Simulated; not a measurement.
# Ti2SiNi3: the cost of one run

Program: an electronic-structure code. Level of theory: DFT PBE, scalar-relativistic, plane waves, PAW. These are calculated values, not measurements.

**1. The structure to begin with**

Symmetry: P6_3/mmc, No. 194, hexagonal system. Conventional cell: a = 4.798 Å, b = 4.798 Å, c = 7.503 Å, α = 90.00°, β = 90.00°, γ = 120.00°. Ti (site symmetry 3m) is surrounded by 9 Ni at 2.68 to 2.80 Å and 3 Si at 2.80 Å and 4 Ti at 2.87 to 2.91 Å. Si (site symmetry -3m) is surrounded by 6 Ni at 2.35 Å and 6 Ti at 2.80 Å. Around Ni (site symmetry mm2) lie 2 Si at 2.35 Å and 4 Ni at 2.35 to 2.45 Å and 6 Ti at 2.68 to 2.80 Å.

Coordinates:

```
Ti Si Ni
1.0
     4.79842    0.00000    0.00000
    -2.39921    4.15556    0.00000
     0.00000    0.00000    7.50277
Ti Si Ni
4 2 6
Direct
  0.66667 0.33333 0.05852
  0.33333 0.66667 0.94148
  0.33333 0.66667 0.55852
  0.66667 0.33333 0.44148
  0.00000 0.00000 0.50000
  0.00000 0.00000 0.00000
  0.33974 0.16987 0.75000
  0.66026 0.83013 0.25000
  0.83013 0.16987 0.75000
  0.16987 0.83013 0.25000
  0.83013 0.66026 0.75000
  0.16987 0.33974 0.25000
```

The start is a polymorph listed in a database, not an invented cell.

**2. Probe: one point on a coarse mesh**

Contents of input.yaml:

```yaml
crystal:
  lattice:
    - [4.79842187, 0.0, 0.0]
    - [-2.39921093, 4.15555524, 0.0]
    - [0.0, 0.0, 7.50276518]
  atoms:
    - { symbol: Ti, position: [0.66666667, 0.33333333, 0.058517] }
    - { symbol: Ti, position: [0.33333333, 0.66666667, 0.941483] }
    - { symbol: Ti, position: [0.33333333, 0.66666667, 0.558517] }
    - { symbol: Ti, position: [0.66666667, 0.33333333, 0.441483] }
    - { symbol: Si, position: [0.0, 0.0, 0.5] }
    - { symbol: Si, position: [0.0, 0.0, 0.0] }
    - { symbol: Ni, position: [0.33974299, 0.16987149, 0.75], spin: 2.0 }
    - { symbol: Ni, position: [0.66025701, 0.83012851, 0.25], spin: 2.0 }
    - { symbol: Ni, position: [0.83012851, 0.16987149, 0.75], spin: 2.0 }
    - { symbol: Ni, position: [0.16987149, 0.83012851, 0.25], spin: 2.0 }
    - { symbol: Ni, position: [0.83012851, 0.66025701, 0.75], spin: 2.0 }
    - { symbol: Ni, position: [0.16987149, 0.33974299, 0.25], spin: 2.0 }
basis:
  ecutwfc: 420
kpoints:
  mp_grid: { grid: [6, 6, 2] }
hamiltonian:
  xc: pbe
scf:
  occupations: { method: gaussian, width: 0.1 }
  lower_state_search: "off"
output:
  forces: true
  stress: true
  eigenvalues: true
  populations: true
magnetization:
  spin_polarized: true
```

Command:

```console
> dft run input.yaml --threads 4 --pin off --max-ram 8192MiB --backend cpu --events-out ev --progress --plain --runs-dir out
```

Q: Estimate wall time and peak memory on 4 threads of Intel Xeon Platinum 8259CL at 2.50GHz (Skylake/Cascade Lake), shared host.

About 17 s, with a peak of 0.99 GiB.
